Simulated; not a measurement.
# GeCN (doublet): PBE, r2SCAN, PBE0, B3LYP, r2SCAN0 over vertical spin and charge gaps and displaced geometries, cc-pVDZ

Aim: run GeCN (doublet) with these functionals over vertical spin and charge gaps and displaced geometries, and hold them against the top wave-function level at the same points.

Computed with an electronic-structure code, Gaussian basis. Level: cc-pVDZ, all electrons in the functionals.

The runs, in order: PBE, r2SCAN, PBE0, B3LYP, r2SCAN0, at charge 0, doublet; charge 0, quartet; charge 1, singlet; charge 1, triplet; displaced geometry v1; displaced geometry v2 (not every functional at every point).

24 further runs of the same task are left out: 6 for a known fault of the program, 7 that didn't finish, 11 set aside as unsound or not needed.

## (1) The geometry

The geometry is a PBE0/def2-TZVP stationary point (not a proven minimum). No spin-orbit coupling is included. The filled d shell of Ge may be among the frozen orbitals whatever the setting's name suggests; the logs give the count.

3 atoms, charge 0, spin multiplicity 2.

Atoms are counted from 1 here; the program's logs count them from 0.

Bond lengths: C1–N2 1.180 Å, N2–Ge3 1.860 Å. Angles: C1–N2–Ge3 180.0°.

No dispersion term is added. B3LYP takes the VWN-RPA correlation.

The geometry shown and the zero of energy belong to the point charge 0, doublet. The yardstick, UCCSDT(Q), and other wave-function levels (R restricted, U unrestricted, valence and pair active spaces) come from earlier runs.

## (2) PBE, charge 0, doublet

Input file in.yaml:

```yaml
crystal:
  periodic: [false, false, false]
  atoms:
    - {symbol: C, position_ang: [0.000000, 0.000000, -1.406467]}
    - {symbol: N, position_ang: [0.000000, 0.000000, -0.226567]}
    - {symbol: Ge, position_ang: [0.000000, 0.000000, 1.633033]}
basis:
  gaussian: {orbitals: cc-pVDZ}
magnetization: {spin_polarized: true, initial_magnetization: 1}
hamiltonian: {xc: {name: PBE}}
output: {orbitals: {seedname: orbitals}}
```

Run with:

```console
$ dft run in.yaml --threads 1 --pin off --events-out ev --progress --plain --max-ram 2393MiB
```

The program printed:

```text
Functional definition: PBE
  name "PBE"
  cite "Perdew, Burke & Ernzerhof, Phys. Rev. Lett. 77, 3865 (1996) doi:10.1103/PhysRevLett.77.3865"
  parent pbe
  parameter kappa = 0.804
  parameter beta = 0.06672455060314922
  exchange = pbe_x(kappa = kappa, mu = beta*pi^2/3)
  correlation = pbe_c(beta = beta)
600 factors; integrals over basis functions are off by at most 9.7e-4 eV
mean field evaluation 1: about -59020.5829 eV, gradient 4.0e1 eV
mean field evaluation 2: about -58891.5338 eV, gradient 1.2e2 eV
mean field evaluation 4: about -59028.3750 eV, gradient 2.1e1 eV
mean field evaluation 8: about -59030.5786 eV, gradient 1.1e-1 eV
mean field evaluation 16: about -59030.5786 eV, gradient 1.5e-5 eV
mean field evaluation 32: about -59026.9118 eV, gradient 2.6e0 eV
mean field -59030.57862700 eV, -2169.3337521789 hartree, gradient 1.5e-5 eV, S^2 0.753123; 4 other end points of the search recorded, 0 dependent functions left out
reference -59030.57865477 eV, -2169.3337531997 hartree; 23, 22 occupied and 32, 33 virtual orbitals, 600 factors
Total energy: -59030.57865477 eV, -2169.3337531997 hartree
```

It took 4 s on 1 thread of Arm Neoverse V1, shared host.

From the report: ⟨S²⟩ of the determinant 0.753 (pure doublet: 0.75).

## (3) PBE, charge 0, quartet

Edit in.yaml of step 2 so:

```diff
@@ -8,3 +8,3 @@
   gaussian: {orbitals: cc-pVDZ}
-magnetization: {spin_polarized: true, initial_magnetization: 1}
+magnetization: {spin_polarized: true, initial_magnetization: 3}
 hamiltonian: {xc: {name: PBE}}
```

Launched as before.

The program printed:

```text
Functional definition: PBE
  name "PBE"
  cite "Perdew, Burke & Ernzerhof, Phys. Rev. Lett. 77, 3865 (1996) doi:10.1103/PhysRevLett.77.3865"
  parent pbe
  parameter kappa = 0.804
  parameter beta = 0.06672455060314922
  exchange = pbe_x(kappa = kappa, mu = beta*pi^2/3)
  correlation = pbe_c(beta = beta)
600 factors; integrals over basis functions are off by at most 9.7e-4 eV
mean field evaluation 1: about -59008.9792 eV, gradient 5.5e1 eV
mean field evaluation 2: about -58779.8661 eV, gradient 1.5e2 eV
mean field evaluation 4: about -59022.8445 eV, gradient 3.2e1 eV
mean field evaluation 8: about -59027.7755 eV, gradient 1.1e0 eV
mean field evaluation 16: about -59027.7821 eV, gradient 1.8e-4 eV
mean field evaluation 32: about -59026.7636 eV, gradient 7.4e0 eV
mean field -59027.78206602 eV, -2169.2309804584 hartree, gradient 2.8e-5 eV, S^2 3.763961; 3 other end points of the search recorded, 0 dependent functions left out
reference -59027.78209686 eV, -2169.2309815919 hartree; 24, 21 occupied and 31, 34 virtual orbitals, 600 factors
Total energy: -59027.78209686 eV, -2169.2309815919 hartree
```

Wall time 3.1 s (1 thread of Arm Neoverse V1, shared host).

From the report: ⟨S²⟩ of the determinant 3.764 (pure quartet: 3.75).

From charge 0, doublet: +2.797 eV.

## (4) PBE, charge 1, singlet

Edit in.yaml of step 3 so:

```diff
@@ -8,3 +8,3 @@
   gaussian: {orbitals: cc-pVDZ}
-magnetization: {spin_polarized: true, initial_magnetization: 3}
+total_charge: 1
 hamiltonian: {xc: {name: PBE}}
```

Launched as before.

The program printed:

```text
Functional definition: PBE
  name "PBE"
  cite "Perdew, Burke & Ernzerhof, Phys. Rev. Lett. 77, 3865 (1996) doi:10.1103/PhysRevLett.77.3865"
  parent pbe
  parameter kappa = 0.804
  parameter beta = 0.06672455060314922
  exchange = pbe_x(kappa = kappa, mu = beta*pi^2/3)
  correlation = pbe_c(beta = beta)
600 factors; integrals over basis functions are off by at most 9.7e-4 eV
mean field evaluation 1: about -59006.0934 eV, gradient 8.3e1 eV
mean field evaluation 2: about -58852.2378 eV, gradient 1.7e2 eV
mean field evaluation 4: about -58982.0984 eV, gradient 8.3e1 eV
mean field evaluation 8: about -59022.7347 eV, gradient 6.8e-1 eV
mean field evaluation 16: about -59022.7338 eV, gradient 2.3e-5 eV
mean field -59022.73377634 eV, -2169.0454592346 hartree, gradient 2.2e-5 eV, S^2 0.000000; 0 other end points of the search recorded, 0 dependent functions left out
reference -59022.73380462 eV, -2169.0454602740 hartree; 22, 22 occupied and 33, 33 virtual orbitals, 600 factors
Total energy: -59022.73380462 eV, -2169.0454602740 hartree
```

It took 1.1 s on 1 thread of Arm Neoverse V1, shared host.

From charge 0, doublet: +7.845 eV.

## (5) PBE, charge 1, triplet

Edit in.yaml of step 4 so:

```diff
@@ -9,2 +9,3 @@
 total_charge: 1
+magnetization: {spin_polarized: true, initial_magnetization: 2}
 hamiltonian: {xc: {name: PBE}}
```

Same command.

The program printed:

```text
Functional definition: PBE
  name "PBE"
  cite "Perdew, Burke & Ernzerhof, Phys. Rev. Lett. 77, 3865 (1996) doi:10.1103/PhysRevLett.77.3865"
  parent pbe
  parameter kappa = 0.804
  parameter beta = 0.06672455060314922
  exchange = pbe_x(kappa = kappa, mu = beta*pi^2/3)
  correlation = pbe_c(beta = beta)
600 factors; integrals over basis functions are off by at most 9.7e-4 eV
mean field evaluation 1: about -58983.1967 eV, gradient 7.0e1 eV
mean field evaluation 2: about -58687.7083 eV, gradient 1.6e2 eV
mean field evaluation 4: about -58979.5747 eV, gradient 6.1e1 eV
mean field evaluation 8: about -59020.1708 eV, gradient 1.9e0 eV
mean field evaluation 16: about -59020.2033 eV, gradient 1.4e-3 eV
mean field evaluation 32: about -59020.2003 eV, gradient 1.7e-1 eV
mean field evaluation 64: about -59017.5516 eV, gradient 3.7e-1 eV
mean field -59020.20326035 eV, -2168.9524644873 hartree, gradient 1.3e-5 eV, S^2 2.018465; 4 other end points of the search recorded, 0 dependent functions left out
reference -59020.20328993 eV, -2168.9524655742 hartree; 23, 21 occupied and 32, 34 virtual orbitals, 600 factors
Total energy: -59020.20328993 eV, -2168.9524655742 hartree
```

Run time: 6.5 s. Hardware: 1 thread of Arm Neoverse V1, shared host.

From the report: ⟨S²⟩ of the determinant 2.018 (pure triplet: 2.00).

From charge 0, doublet: +10.375 eV.

## (6) PBE, displaced geometry v1

Input file in.yaml:

```yaml
crystal:
  periodic: [false, false, false]
  atoms:
    - {symbol: C, position_ang: [-0.015433, -0.009008, -1.384827]}
    - {symbol: N, position_ang: [-0.016266, -0.025151, -0.216080]}
    - {symbol: Ge, position_ang: [0.031698, 0.034159, 1.600907]}
basis:
  gaussian: {orbitals: cc-pVDZ}
magnetization: {spin_polarized: true, initial_magnetization: 1}
hamiltonian: {xc: {name: PBE}}
output: {orbitals: {seedname: orbitals}}
```

Same command.

The program printed, shortened:

```text
Functional definition: PBE
  name "PBE"
  cite "Perdew, Burke & Ernzerhof, Phys. Rev. Lett. 77, 3865 (1996) doi:10.1103/PhysRevLett.77.3865"
  parent pbe
[...]
600 factors; integrals over basis functions are off by at most 9.5e-4 eV
[...]
mean field -59030.50018058 eV, -2169.3308693262 hartree, gradient 1.7e-6 eV, S^2 0.753148; 5 other end points of the search recorded, 0 dependent functions left out
reference -59030.50020818 eV, -2169.3308703406 hartree; 23, 22 occupied and 32, 33 virtual orbitals, 600 factors
Total energy: -59030.50020818 eV, -2169.3308703406 hartree
```

It took 23 s on 1 thread of Arm Neoverse V1, shared host.

From the report: ⟨S²⟩ of the determinant 0.753 (pure doublet: 0.75).

From charge 0, doublet: +0.078 eV.

## (7) PBE, displaced geometry v2

Input file in.yaml:

```yaml
crystal:
  periodic: [false, false, false]
  atoms:
    - {symbol: C, position_ang: [0.084376, 0.005225, -1.411469]}
    - {symbol: N, position_ang: [-0.080498, 0.013599, -0.219975]}
    - {symbol: Ge, position_ang: [-0.003878, -0.018825, 1.631444]}
basis:
  gaussian: {orbitals: cc-pVDZ}
magnetization: {spin_polarized: true, initial_magnetization: 1}
hamiltonian: {xc: {name: PBE}}
output: {orbitals: {seedname: orbitals}}
```

The command is unchanged.

The program printed:

```text
Functional definition: PBE
  name "PBE"
  cite "Perdew, Burke & Ernzerhof, Phys. Rev. Lett. 77, 3865 (1996) doi:10.1103/PhysRevLett.77.3865"
  parent pbe
  parameter kappa = 0.804
  parameter beta = 0.06672455060314922
  exchange = pbe_x(kappa = kappa, mu = beta*pi^2/3)
  correlation = pbe_c(beta = beta)
600 factors; integrals over basis functions are off by at most 1.0e-3 eV
mean field evaluation 1: about -59020.6790 eV, gradient 4.0e1 eV
mean field evaluation 2: about -58899.4583 eV, gradient 1.2e2 eV
mean field evaluation 4: about -59027.6002 eV, gradient 2.4e1 eV
mean field evaluation 8: about -59030.6095 eV, gradient 1.0e-1 eV
mean field evaluation 16: about -59030.6096 eV, gradient 2.8e-5 eV
mean field evaluation 32: about -59030.6007 eV, gradient 9.5e-6 eV
mean field evaluation 64: about -59030.5797 eV, gradient 1.4e0 eV
mean field -59030.60957995 eV, -2169.3348896788 hartree, gradient 4.8e-6 eV, S^2 0.753368; 5 other end points of the search recorded, 0 dependent functions left out
reference -59030.60960771 eV, -2169.3348906989 hartree; 23, 22 occupied and 32, 33 virtual orbitals, 600 factors
Total energy: -59030.60960771 eV, -2169.3348906989 hartree
```

It took 9 s on 1 thread of Arm Neoverse V1, shared host.

From the report: ⟨S²⟩ of the determinant 0.753 (pure doublet: 0.75).

From charge 0, doublet: -0.031 eV.

## (8) r2SCAN, charge 0, doublet

Input file in.yaml:

```yaml
crystal:
  periodic: [false, false, false]
  atoms:
    - {symbol: C, position_ang: [0.000000, 0.000000, -1.406467]}
    - {symbol: N, position_ang: [0.000000, 0.000000, -0.226567]}
    - {symbol: Ge, position_ang: [0.000000, 0.000000, 1.633033]}
basis:
  gaussian: {orbitals: cc-pVDZ}
magnetization: {spin_polarized: true, initial_magnetization: 1}
hamiltonian: {xc: {name: r2SCAN}}
output: {forces: true}
```

Launched as before.

The program printed, shortened:

```text
Functional definition: r2SCAN
  name "r2SCAN"
  cite "Furness, Kaplan, Ning, Perdew & Sun, J. Phys. Chem. Lett. 11, 8208 (2020) doi:10.1021/acs.jpclett.0c02405"
  cite "Furness, Kaplan, Ning, Perdew & Sun, J. Phys. Chem. Lett. 11, 9248 (2020) doi:10.1021/acs.jpclett.0c03077"
  parent r2scan
[...]
600 factors; integrals over basis functions are off by at most 9.7e-4 eV
[...]
mean field -59040.30302842 eV, -2169.6911173396 hartree, gradient 4.6e-5 eV, S^2 0.757520; 3 other end points of the search recorded, 0 dependent functions left out
[...]
reference -59040.30303707 eV, -2169.6911176576 hartree; 23, 22 occupied and 32, 33 virtual orbitals, 600 factors
Total energy: -59040.30303707 eV, -2169.6911176576 hartree
Atom 0 at     0.000000     0.000000    -1.406467 Å, force     0.000000     0.000000    -2.048893 eV/Å
Atom 1 at     0.000000     0.000000    -0.226567 Å, force    -0.000000    -0.000000     1.854741 eV/Å
Atom 2 at     0.000000     0.000000     1.633033 Å, force     0.000000     0.000000     0.194152 eV/Å
Dipole moment:    -0.000000     0.000000     0.689916 e Å
```

Run time: 7 s. Hardware: 1 thread of Arm Neoverse V1, shared host.

From the report: ⟨S²⟩ of the determinant 0.758 (pure doublet: 0.75).

## (9) r2SCAN, charge 0, quartet

Edit in.yaml of step 8 so:

```diff
@@ -8,4 +8,3 @@
   gaussian: {orbitals: cc-pVDZ}
-magnetization: {spin_polarized: true, initial_magnetization: 1}
+magnetization: {spin_polarized: true, initial_magnetization: 3}
 hamiltonian: {xc: {name: r2SCAN}}
-output: {forces: true}
```

The command is unchanged.

The program printed, shortened:

```text
Functional definition: r2SCAN
  name "r2SCAN"
  cite "Furness, Kaplan, Ning, Perdew & Sun, J. Phys. Chem. Lett. 11, 8208 (2020) doi:10.1021/acs.jpclett.0c02405"
  cite "Furness, Kaplan, Ning, Perdew & Sun, J. Phys. Chem. Lett. 11, 9248 (2020) doi:10.1021/acs.jpclett.0c03077"
  parent r2scan
[...]
600 factors; integrals over basis functions are off by at most 9.7e-4 eV
[...]
mean field -59037.50125942 eV, -2169.5881542279 hartree, gradient 9.9e-6 eV, S^2 3.779448; 3 other end points of the search recorded, 0 dependent functions left out
reference -59037.50126817 eV, -2169.5881545497 hartree; 24, 21 occupied and 31, 34 virtual orbitals, 600 factors
Total energy: -59037.50126817 eV, -2169.5881545497 hartree
```

Run time: 15 s. Hardware: 1 thread of Arm Neoverse V1, shared host.

From the report: ⟨S²⟩ of the determinant 3.779 (pure quartet: 3.75).

From charge 0, doublet: +2.802 eV.

## (10) r2SCAN, charge 1, singlet

Edit in.yaml of step 9 so:

```diff
@@ -8,3 +8,4 @@
   gaussian: {orbitals: cc-pVDZ}
-magnetization: {spin_polarized: true, initial_magnetization: 3}
+total_charge: 1
 hamiltonian: {xc: {name: r2SCAN}}
+output: {forces: true}
```

Same command.

The program printed, shortened:

```text
Functional definition: r2SCAN
  name "r2SCAN"
  cite "Furness, Kaplan, Ning, Perdew & Sun, J. Phys. Chem. Lett. 11, 8208 (2020) doi:10.1021/acs.jpclett.0c02405"
  cite "Furness, Kaplan, Ning, Perdew & Sun, J. Phys. Chem. Lett. 11, 9248 (2020) doi:10.1021/acs.jpclett.0c03077"
  parent r2scan
[...]
600 factors; integrals over basis functions are off by at most 9.7e-4 eV
[...]
mean field -59032.24363190 eV, -2169.3949399804 hartree, gradient 5.9e-6 eV, S^2 0.000000; 0 other end points of the search recorded, 0 dependent functions left out
[...]
reference -59032.24363956 eV, -2169.3949402619 hartree; 22, 22 occupied and 33, 33 virtual orbitals, 600 factors
Total energy: -59032.24363956 eV, -2169.3949402619 hartree
Atom 0 at     0.000000     0.000000    -1.406467 Å, force     0.000000     0.000000    -3.693370 eV/Å
Atom 1 at     0.000000     0.000000    -0.226567 Å, force    -0.000000    -0.000000     5.006087 eV/Å
Atom 2 at     0.000000     0.000000     1.633033 Å, force     0.000000     0.000000    -1.312717 eV/Å
Dipole moment:    -0.000000     0.000000     0.739317 e Å
```

Run time: 2.8 s. Hardware: 1 thread of Arm Neoverse V1, shared host.

From charge 0, doublet: +8.059 eV.

## (11) r2SCAN, charge 1, triplet

Edit in.yaml of step 10 so:

```diff
@@ -9,3 +9,3 @@
 total_charge: 1
+magnetization: {spin_polarized: true, initial_magnetization: 2}
 hamiltonian: {xc: {name: r2SCAN}}
-output: {forces: true}
```

The command is unchanged.

The program printed, shortened:

```text
Functional definition: r2SCAN
  name "r2SCAN"
  cite "Furness, Kaplan, Ning, Perdew & Sun, J. Phys. Chem. Lett. 11, 8208 (2020) doi:10.1021/acs.jpclett.0c02405"
  cite "Furness, Kaplan, Ning, Perdew & Sun, J. Phys. Chem. Lett. 11, 9248 (2020) doi:10.1021/acs.jpclett.0c03077"
  parent r2scan
[...]
600 factors; integrals over basis functions are off by at most 9.7e-4 eV
[...]
mean field -59029.84921242 eV, -2169.3069466875 hartree, gradient 8.3e-5 eV, S^2 2.050110; 3 other end points of the search recorded, 0 dependent functions left out
reference -59029.84922152 eV, -2169.3069470222 hartree; 23, 21 occupied and 32, 34 virtual orbitals, 600 factors
Total energy: -59029.84922152 eV, -2169.3069470222 hartree
```

It took 6.5 s on 1 thread of Arm Neoverse V1, shared host.

From the report: ⟨S²⟩ of the determinant 2.050 (pure triplet: 2.00).

From charge 0, doublet: +10.454 eV.

## (12) r2SCAN, displaced geometry v1

Input file in.yaml:

```yaml
crystal:
  periodic: [false, false, false]
  atoms:
    - {symbol: C, position_ang: [-0.015433, -0.009008, -1.384827]}
    - {symbol: N, position_ang: [-0.016266, -0.025151, -0.216080]}
    - {symbol: Ge, position_ang: [0.031698, 0.034159, 1.600907]}
basis:
  gaussian: {orbitals: cc-pVDZ}
magnetization: {spin_polarized: true, initial_magnetization: 1}
hamiltonian: {xc: {name: r2SCAN}}
```

Launched as before.

The program printed, shortened:

```text
Functional definition: r2SCAN
  name "r2SCAN"
  cite "Furness, Kaplan, Ning, Perdew & Sun, J. Phys. Chem. Lett. 11, 8208 (2020) doi:10.1021/acs.jpclett.0c02405"
  cite "Furness, Kaplan, Ning, Perdew & Sun, J. Phys. Chem. Lett. 11, 9248 (2020) doi:10.1021/acs.jpclett.0c03077"
  parent r2scan
[...]
600 factors; integrals over basis functions are off by at most 9.5e-4 eV
[...]
mean field -59040.24773195 eV, -2169.6890852318 hartree, gradient 9.0e-6 eV, S^2 0.757633; 4 other end points of the search recorded, 0 dependent functions left out
reference -59040.24774056 eV, -2169.6890855483 hartree; 23, 22 occupied and 32, 33 virtual orbitals, 600 factors
Total energy: -59040.24774056 eV, -2169.6890855483 hartree
```

Run time: 47 s. Hardware: 1 thread of Arm Neoverse V1, shared host.

From the report: ⟨S²⟩ of the determinant 0.758 (pure doublet: 0.75).

From charge 0, doublet: +0.055 eV.

## (13) r2SCAN, displaced geometry v2

Input file in.yaml:

```yaml
crystal:
  periodic: [false, false, false]
  atoms:
    - {symbol: C, position_ang: [0.084376, 0.005225, -1.411469]}
    - {symbol: N, position_ang: [-0.080498, 0.013599, -0.219975]}
    - {symbol: Ge, position_ang: [-0.003878, -0.018825, 1.631444]}
basis:
  gaussian: {orbitals: cc-pVDZ}
magnetization: {spin_polarized: true, initial_magnetization: 1}
hamiltonian: {xc: {name: r2SCAN}}
output: {forces: true}
```

Launched as before.

The program printed, shortened:

```text
Functional definition: r2SCAN
  name "r2SCAN"
  cite "Furness, Kaplan, Ning, Perdew & Sun, J. Phys. Chem. Lett. 11, 8208 (2020) doi:10.1021/acs.jpclett.0c02405"
  cite "Furness, Kaplan, Ning, Perdew & Sun, J. Phys. Chem. Lett. 11, 9248 (2020) doi:10.1021/acs.jpclett.0c03077"
  parent r2scan
[...]
600 factors; integrals over basis functions are off by at most 1.0e-3 eV
[...]
mean field -59040.31750694 eV, -2169.6916494154 hartree, gradient 3.8e-9 eV, S^2 0.758184; 4 other end points of the search recorded, 0 dependent functions left out
[...]
reference -59040.31751557 eV, -2169.6916497325 hartree; 23, 22 occupied and 32, 33 virtual orbitals, 600 factors
Total energy: -59040.31751557 eV, -2169.6916497325 hartree
Atom 0 at     0.084376     0.005225    -1.411469 Å, force    -0.067816     0.006955     0.194159 eV/Å
Atom 1 at    -0.080498     0.013599    -0.219975 Å, force     0.084078    -0.006282    -0.438008 eV/Å
Atom 2 at    -0.003878    -0.018825     1.631444 Å, force    -0.016262    -0.000673     0.243849 eV/Å
Dipole moment:    -0.020081    -0.005156     0.665704 e Å
```

It took 30 s on 1 thread of Arm Neoverse V1, shared host.

From the report: ⟨S²⟩ of the determinant 0.758 (pure doublet: 0.75).

From charge 0, doublet: -0.014 eV.

## (14) PBE0, charge 0, doublet

Input file in.yaml:

```yaml
crystal:
  periodic: [false, false, false]
  atoms:
    - {symbol: C, position_ang: [0.000000, 0.000000, -1.406467]}
    - {symbol: N, position_ang: [0.000000, 0.000000, -0.226567]}
    - {symbol: Ge, position_ang: [0.000000, 0.000000, 1.633033]}
basis:
  gaussian: {orbitals: cc-pVDZ}
magnetization: {spin_polarized: true, initial_magnetization: 1}
hamiltonian: {xc: {name: PBE0}}
output: {forces: true, orbitals: {seedname: orbitals}}
```

Launched as before.

The program printed, shortened:

```text
Functional definition: PBE0
  name "PBE0"
  cite "Adamo & Barone, J. Chem. Phys. 110, 6158 (1999) doi:10.1063/1.478522"
  cite "Perdew, Burke & Ernzerhof, Phys. Rev. Lett. 77, 3865 (1996) doi:10.1103/PhysRevLett.77.3865"
  parent pbe
[...]
600 factors; integrals over basis functions are off by at most 9.7e-4 eV
[...]
mean field -59031.96514454 eV, -2169.3847057589 hartree, gradient 8.7e-5 eV, S^2 0.755539; 0 other end points of the search recorded, 0 dependent functions left out
[...]
reference -59031.96516551 eV, -2169.3847065295 hartree; 23, 22 occupied and 32, 33 virtual orbitals, 600 factors
Total energy: -59031.96516551 eV, -2169.3847065295 hartree
Atom 0 at     0.000000     0.000000    -1.406467 Å, force    -0.000000    -0.000000    -1.418134 eV/Å
Atom 1 at     0.000000     0.000000    -0.226567 Å, force     0.000000     0.000000     1.160546 eV/Å
Atom 2 at     0.000000     0.000000     1.633033 Å, force     0.000000     0.000000     0.257588 eV/Å
Dipole moment:    -0.000000     0.000000     0.694992 e Å
```

Wall time 3.7 s (1 thread of Arm Neoverse V1, shared host).

From the report: ⟨S²⟩ of the determinant 0.756 (pure doublet: 0.75).

## (15) PBE0, charge 0, quartet

Edit in.yaml of step 14 so:

```diff
@@ -8,4 +8,4 @@
   gaussian: {orbitals: cc-pVDZ}
-magnetization: {spin_polarized: true, initial_magnetization: 1}
+magnetization: {spin_polarized: true, initial_magnetization: 3}
 hamiltonian: {xc: {name: PBE0}}
-output: {forces: true, orbitals: {seedname: orbitals}}
+output: {orbitals: {seedname: orbitals}}
```

Same command.

The program printed, shortened:

```text
Functional definition: PBE0
  name "PBE0"
  cite "Adamo & Barone, J. Chem. Phys. 110, 6158 (1999) doi:10.1063/1.478522"
  cite "Perdew, Burke & Ernzerhof, Phys. Rev. Lett. 77, 3865 (1996) doi:10.1103/PhysRevLett.77.3865"
  parent pbe
[...]
600 factors; integrals over basis functions are off by at most 9.7e-4 eV
[...]
mean field -59028.83010378 eV, -2169.2694951359 hartree, gradient 1.1e-5 eV, S^2 3.774604; 2 other end points of the search recorded, 0 dependent functions left out
reference -59028.83012690 eV, -2169.2694959855 hartree; 24, 21 occupied and 31, 34 virtual orbitals, 600 factors
Total energy: -59028.83012690 eV, -2169.2694959855 hartree
```

It took 4.4 s on 1 thread of Arm Neoverse V1, shared host.

From the report: ⟨S²⟩ of the determinant 3.775 (pure quartet: 3.75).

From charge 0, doublet: +3.135 eV.

(Part 1 of 2 ends here.)
